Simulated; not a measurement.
# ZrS2: a line through an energy map, part 2 of 2

One line of a two-coordinate grid on ZrS₂ (P-3m1, No. 164; 3 atoms in the cell): lattice constant c is varied, at lattice constant a (and b) = 3.344 Å.

DFT LDA, scalar-relativistic, plane waves, PAW. Earlier steps stand in the parts before.

## Step 8: Changed: mp_grid.shift [0.5, 0.5, 0.5]

File input.yaml:

```yaml
crystal:
  lattice:
    - [3.3441, 0.0, 0.0]
    - [-1.67205, 2.8960755528, 0.0]
    - [0.0, 0.0, 5.8751]
  atoms:
    - { symbol: Zr, position: [0.0, 0.0, 0.0] }
    - { symbol: S, position: [0.3333333333, 0.6666666667, 0.2570116239] }
    - { symbol: S, position: [0.6666666667, 0.3333333333, 0.7429883761] }
basis:
  ecutwfc: 420
kpoints:
  mp_grid: { grid: [12, 12, 6], shift: [0.5, 0.5, 0.5] }
hamiltonian:
  xc: lda
  pseudopotentials: { kind: paw, paw: { folder: soft_1 } }
scf:
  occupations: { method: gaussian, width: 0.05 }
output:
  forces: true
  eigenvalues: true
  stress: true
```

Launch:

```sh
$ dft run input.yaml --threads 1 --pin off --max-ram 2048MiB --backend cpu --events-out ev --progress --plain --runs-dir out
```

The program printed, shortened:

```text
Warning: <dir> the record states the generating functional pbe (its physics header spells it `PBE`), which answers neither for hamiltonian.xc's functional nor for the lda family's — results may be inconsistent (PPs are generated against a specific XC)
[...]
Warning: crystal.symmetry: narrowed to the stabiliser of the k-point mesh — unitary ops 12 → 4; excluded 8 operations that carry a point of the 12×12×6 mesh (shift [0.5, 0.5, 0.5]) off the mesh (the run samples exactly the mesh kpoints.mp_grid names, as under crystal.symmetry.detect: [...]
Warning: RAYON_NUM_THREADS=1 ignored (pool sized by the plan → 1); use --threads N
[...]
Pseudopotentials: kind: paw
Pseudopotential: Zr, paw, valence charge 12, recommended cutoff 420 eV (normal), <dir>
Pseudopotential: S, paw, valence charge 6, recommended cutoff 420 eV (normal), <dir>
Functional definition: SPW92
[...]
Crystal: 3 atoms, lattice volume = 56.899 Å³
Basis set: ecut = 420 eV, 1135 PW (Γ)
Bands: 16, of which v1, the nominal top of the filled ones, is band 12 counted from 1 (11 counted from 0)
Symmetry: 4 space group operations
k-points: 234 of 864
[...]
SCF iter   1: F=—  HF=-5823.709281 eV  |F-HF|=—  |Δ(HF+E_count)|=         —  Δρ=7.74e-2  dr2=1.53e1  ethr=3.10e-3  ⟨swp⟩=6.8  Hψ=24078  notcnv=0
[...]
SCF iter   9: F=-5820.859719 eV  HF=-5820.859719 eV  |F-HF|=7.29e-10  |Δ(HF+E_count)|=   1.14e-8  Δρ=2.71e-6  dr2=4.90e-9  ethr=4.17e-10  ⟨swp⟩=6.8  Hψ=19974  notcnv=0
[...]
SCF converged after 9 iterations
Free energy (F): -5820.859719 eV
[...]
E sigma→0 (E₀):  -5820.859536 eV
Entropy (-TS):   -0.000365 eV (-0.122 meV/atom)
Fermi energy:    9.492751 eV
[...]
--- Forces (eV/Å), atoms counted from 1 ---
  atom   1  Zr     0.00000000     0.00000000     0.00000000
  atom   2  S     -0.00330471     0.00190798     0.97721612
  atom   3  S      0.00330471    -0.00190798    -0.97721612
[...]
--- Stress (GPa, compression-positive) ---
       19.046539      -0.050340      -0.022320
       -0.050340      18.988411       0.012886
       -0.022320       0.012886       6.610572
  P = ⅓ Tr σ = 14.8818 GPa (148.818 kbar)
--- Band table (eV; the first three rows and the last of 234) ---
  k-point 0: bands = ["-38.9032", "-17.2403", "-16.8916", "-16.8634", "-4.1223", "-2.3759", "3.9416", "6.4610", "6.6759", "8.9177", "9.0917", "9.3335", "10.9641", "11.1687", "11.3374", "14.3082"]
[...]
```

Run time: 22 s. Hardware: 1 thread of Arm Neoverse N1, shared host; peak memory 0.42 GiB.

```csv
run,ending,energy change,pressure (GPa),gap (eV),force (eV/Å),cycles,time
step 7,converged,0,14.8,0.00,0.99,8,9.7 s
variant,converged,+0.2 meV/atom,14.9,0.00,0.98,9,22 s
```

Changing the k-point mesh leaves the energy as it was (+0.2 meV/atom). Cost: 9 SCF cycles against 8, 22 s against 9.7 s.

## Step 9: Grid point (3.344 Å, 6.101 Å)

File input.yaml:

```yaml
crystal:
  lattice:
    - [3.3441, 0.0, 0.0]
    - [-1.67205, 2.8960755528, 0.0]
    - [0.0, 0.0, 6.101]
  atoms:
    - { symbol: Zr, position: [0.0, 0.0, 0.0] }
    - { symbol: S, position: [0.3333333333, 0.6666666667, 0.2570116239] }
    - { symbol: S, position: [0.6666666667, 0.3333333333, 0.7429883761] }
basis:
  ecutwfc: 420
kpoints:
  mp_grid: { grid: [12, 12, 6] }
hamiltonian:
  xc: lda
  pseudopotentials: { kind: paw, paw: { folder: soft_1 } }
scf:
  occupations: { method: gaussian, width: 0.05 }
output:
  forces: true
  stress: true
  eigenvalues: true
```

Launch:

```sh
$ dft run input.yaml --threads 1 --pin off --max-ram 2048MiB --backend cpu --events-out ev --progress --plain --runs-dir out
```

The program printed, shortened:

```text
[...]
SCF converged after 8 iterations
Free energy (F): -5820.898898 eV
[...]
E sigma→0 (E₀):  -5820.898553 eV
Entropy (-TS):   -0.000689 eV (-0.230 meV/atom)
Fermi energy:    8.882338 eV
[...]
--- Forces (eV/Å), atoms counted from 1 ---
  atom   1  Zr    -0.00000000    -0.00000000     0.00000000
  atom   2  S      0.00000000     0.00000000     0.16143737
  atom   3  S      0.00000000    -0.00000000    -0.16143737
[...]
--- Stress (GPa, compression-positive) ---
       14.275082       0.000000      -0.000000
       -0.000000      14.275082      -0.000000
       -0.000000      -0.000000      -0.961738
  P = ⅓ Tr σ = 9.1961 GPa (91.961 kbar)
--- Band table (eV; the first three rows and the last of 100) ---
  k-point 0: bands = ["-39.5383", "-17.8285", "-17.4631", "-17.4631", "-4.6028", "-2.9577", "3.4150", "6.4009", "6.4009", "8.2778", "9.1482", "9.1482", "10.0084", "10.5423", "10.5423", "13.7887"]
[...]
```

Wall time 11 s (1 thread of Arm Neoverse N1, shared host); peak memory 0.34 GiB.

That is 132 meV/atom from the zero.

## Step 10: Grid point (3.344 Å, 6.327 Å)

input.yaml: that of step 9 with these lines changed.

```diff
@@ -4,3 +4,3 @@
     - [-1.67205, 2.8960755528, 0.0]
-    - [0.0, 0.0, 6.101]
+    - [0.0, 0.0, 6.327]
   atoms:
@@ -22 +22,5 @@
   eigenvalues: true
+  write_density: true
+  write_potential: true
+  elf: true
+  volumetric_format: npy
```

Launch:

```sh
$ dft run input.yaml --threads 1 --pin off --max-ram 2048MiB --backend cpu --events-out ev --progress --plain --runs-dir out
```

The program printed, shortened:

```text
Warning: <dir> the record states the generating functional pbe (its physics header spells it `PBE`), which answers neither for hamiltonian.xc's functional nor for the lda family's — results may be inconsistent (PPs are generated against a specific XC)
[...]
Warning: RAYON_NUM_THREADS=1 ignored (pool sized by the plan → 1); use --threads N
[...]
[... 4 set-up lines as earlier in the session ...]
[...]
Crystal: 3 atoms, lattice volume = 61.276 Å³
Basis set: ecut = 420 eV, 1209 PW (Γ)
Bands: 16, of which v1, the nominal top of the filled ones, is band 12 counted from 1 (11 counted from 0)
[... 1 set-up line as earlier in the session ...]
Space group: P-3m1 (ITA 164), of the structure as read, at distance tolerance 3.9e-5 Å
k-points: 100 of 864
[...]
SCF iter   1: F=—  HF=-5824.039318 eV  |F-HF|=—  |Δ(HF+E_count)|=         —  Δρ=8.15e-2  dr2=2.02e1  ethr=3.10e-3  ⟨swp⟩=7.2  Hψ=10238  notcnv=0
[...]
SCF iter   9: F=-5820.838929 eV  HF=-5820.838929 eV  |F-HF|=1.52e-9  |Δ(HF+E_count)|=   3.03e-8  Δρ=3.25e-6  dr2=9.10e-9  ethr=4.17e-10  ⟨swp⟩=9.5  Hψ=10027  notcnv=0
[...]
SCF converged after 9 iterations
Free energy (F): -5820.838929 eV
[...]
E sigma→0 (E₀):  -5820.838458 eV
Entropy (-TS):   -0.000942 eV (-0.314 meV/atom)
Fermi energy:    8.408724 eV
[...]
--- Forces (eV/Å), atoms counted from 1 ---
  atom   1  Zr     0.00000000     0.00000000     0.00000000
  atom   2  S      0.00000000     0.00000000    -0.59501927
  atom   3  S      0.00000000     0.00000000     0.59501927
[...]
--- Stress (GPa, compression-positive) ---
       10.429064       0.000000       0.000000
       -0.000000      10.429064       0.000000
        0.000000       0.000000      -7.690350
  P = ⅓ Tr σ = 4.3893 GPa (43.893 kbar)
--- Band table (eV; the first three rows and the last of 100) ---
  k-point 0: bands = ["-40.1337", "-18.3724", "-18.0385", "-18.0385", "-4.9576", "-3.5276", "3.0716", "6.1921", "6.1921", "7.5865", "8.7209", "8.7209", "9.2628", "10.0832", "10.0832", "13.0964"]
[...]
```

Wall time 15 s (1 thread of Arm Neoverse N1, shared host); peak memory 0.35 GiB.

Density in a lattice plane of the grid's cell (edges 3.34 and 6.33 Å, at 0.000 of the third edge), which holds Zr.

Values in e/Å³, 12 rows by 6 columns:
```
3.43 1.72 0.30 0.22 0.30 1.72
0.43 0.31 0.33 0.41 0.33 0.31
0.10 0.16 0.37 0.54 0.37 0.16
0.05 0.09 0.23 0.34 0.23 0.09
0.02 0.04 0.08 0.11 0.08 0.04
0.01 0.02 0.04 0.05 0.04 0.02
0.02 0.04 0.08 0.11 0.08 0.04
0.05 0.09 0.23 0.34 0.23 0.09
0.10 0.16 0.37 0.54 0.37 0.16
0.43 0.31 0.33 0.41 0.33 0.31
3.43 1.72 0.30 0.22 0.30 1.72
3.53 3.28 0.37 0.16 0.37 3.28
```
Columns run along the first of these edges and rows up along the second, over one cell in 6 and 12 even steps from the bottom left corner. Atoms in the plane (fractional): Zr at (0.00, 0.00).

ELF in the same plane.

Ten even steps from ' ' (0.01) to '@' (0.81):
```
++%%@@**::::--::::**@@%%
@@@@##--::++**++::--##@@
==--::::++%%%%%%++::::--
  ..::++%%@@@@@@%%++::..
  ..--**@@@@@@@@@@##--..
  ..--**%%@@@@@@%%**--..
    ::++##@@@@@@##++::  
    ..::++**##**++::..  
        ....::....      
                        
        ....::....      
    ..::++**##**++::..  
    ::++##@@@@@@##++::  
  ..--**%%@@@@@@%%**--..
  ..--##@@@@@@@@@@**--..
  ..::++%%@@@@@@%%++::..
==--::::++%%%%%%++::::--
@@@@##--::++**++::--##@@
++%%@@**::::--::::**@@%%
  ++@@##::..::..::##@@++
```
Columns run along the first of these edges and rows up along the second, over one cell in 12 and 20 even steps from the bottom left corner. Atoms in the plane (fractional): Zr at (0.00, 0.00).

Both are smooth fields of the valence electrons: close to the nuclei they are not physical.

Outside the cores ELF peaks at 0.91 beside S, off the lines to its neighbours, 1.0 Å from S.

That is 152 meV/atom from the zero.

## Step 11: Variant: ecutrho_ratio 9, ecutwfc left out

input.yaml: that of step 10 with these lines changed.

```diff
@@ -10,3 +10,3 @@
 basis:
-  ecutwfc: 420
+  ecutrho_ratio: 9
 kpoints:
@@ -20,7 +20,3 @@
   forces: true
+  eigenvalues: true
   stress: true
-  eigenvalues: true
-  write_density: true
-  write_potential: true
-  elf: true
-  volumetric_format: npy
```

Launch:

```sh
$ dft run input.yaml --threads 1 --pin off --max-ram 2048MiB --backend cpu --events-out ev --progress --plain --runs-dir out
```

The program printed, shortened:

```text
Warning: <dir> the record states the generating functional pbe (its physics header spells it `PBE`), which answers neither for hamiltonian.xc's functional nor for the lda family's — results may be inconsistent (PPs are generated against a specific XC)
[...]
Warning: RAYON_NUM_THREADS=1 ignored (pool sized by the plan → 1); use --threads N
[...]
[... 4 set-up lines as earlier in the session ...]
[...]
Crystal: 3 atoms, lattice volume = 61.276 Å³
Basis set: ecut = 420 eV, 1209 PW (Γ)
Bands: 16, of which v1, the nominal top of the filled ones, is band 12 counted from 1 (11 counted from 0)
[... 2 set-up lines as earlier in the session ...]
k-points: 100 of 864
[...]
SCF iter   1: F=—  HF=-5824.039342 eV  |F-HF|=—  |Δ(HF+E_count)|=         —  Δρ=8.15e-2  dr2=2.02e1  ethr=3.10e-3  ⟨swp⟩=7.2  Hψ=10234  notcnv=0
[...]
SCF iter   9: F=-5820.838930 eV  HF=-5820.838930 eV  |F-HF|=1.52e-9  |Δ(HF+E_count)|=   3.11e-8  Δρ=3.24e-6  dr2=9.06e-9  ethr=4.17e-10  ⟨swp⟩=5.0  Hψ=5686  notcnv=0
[...]
SCF converged after 9 iterations
Free energy (F): -5820.838930 eV
[...]
E sigma→0 (E₀):  -5820.838458 eV
Entropy (-TS):   -0.000942 eV (-0.314 meV/atom)
Fermi energy:    8.408724 eV
[...]
--- Forces (eV/Å), atoms counted from 1 ---
  atom   1  Zr    -0.00000000     0.00000000     0.00000000
  atom   2  S      0.00000000     0.00000000    -0.59501580
  atom   3  S      0.00000000     0.00000000     0.59501580
[...]
--- Stress (GPa, compression-positive) ---
       10.429067       0.000000       0.000000
        0.000000      10.429067       0.000000
        0.000000       0.000000      -7.690331
  P = ⅓ Tr σ = 4.3893 GPa (43.893 kbar)
--- Band table (eV; the first three rows and the last of 100) ---
  k-point 0: bands = ["-40.1337", "-18.3724", "-18.0385", "-18.0385", "-4.9576", "-3.5276", "3.0716", "6.1921", "6.1921", "7.5865", "8.7209", "8.7209", "9.2628", "10.0832", "10.0832", "13.0964"]
[...]
```

Run time: 13 s. Hardware: 1 thread of Arm Neoverse N1, shared host; peak memory 0.38 GiB.

```csv
run,ending,energy change,pressure (GPa),gap (eV),force (eV/Å),cycles,time
step 10,converged,0,4.4,0.00,0.60,9,15 s
variant,converged,0.0 meV/atom,4.4,0.00,0.60,9,13 s
```

The changed keys (ecutrho_ratio and ecutwfc) make no visible difference here (energy 0.0 meV/atom).

## Step 12: The line in numbers

What follows sums up all 2 parts.

| lattice constant c (Å) | step | energy (meV/atom) | slope (meV/atom per Å) | pressure (GPa) | band gap on the k-mesh (eV) | largest force on an atom (eV/Å) |
| --- | --- | --- | --- | --- | --- | --- |
| 4.971 | 3 | 619 | −983 | 49.0 | 0.000 | 4.56 |
| 5.197 | 4 | 426 | −730 | 38.3 | 0.044 | 3.68 |
| 5.423 | 5 | 287 | −507 | 29.2 | 0.058 | 2.77 |
| 5.649 | 6 | 195 | −310 | 21.4 | 0.000 | 1.86 |
| 5.875 | 7 | 145 | −136 | 14.8 | 0.000 | 0.99 |
| 6.101 | 9 | 132 | 19 | 9.2 | 0.000 | 0.16 |
| 6.327 | 10 | 152 | 155 | 4.4 | 0.000 | 0.59 |

Energies count from the relaxed crystal. Slopes come from the forces (and the stress, where the cell changes), not from differences of energies.

```csv
run,outcome
"step 8, run with mp_grid.shift [0.5, 0.5, 0.5] (against step 7)",+0.2 meV/atom
"step 11, run with ecutrho_ratio 9, ecutwfc left out (against step 10)",0.0 meV/atom
```

**Reading.** The lowest point of the line is at 6.101 Å, 132 meV/atom from the zero. A fit to energies and slopes at the lowest point and its two neighbours puts the minimum at 6.0717 Å, with a curvature of about 660 meV/atom per Å². The highest point computed, at 4.971 Å, lies 487 meV/atom above the lowest. The gap on the mesh reads zero on part of the line; semilocal functionals close small gaps early. This is one cut through a surface in two coordinates; the map's lowest point lies off it. With the other coordinates free, the energies away from the reference would be the same or lower. The gap on the mesh closes on part of the grid.
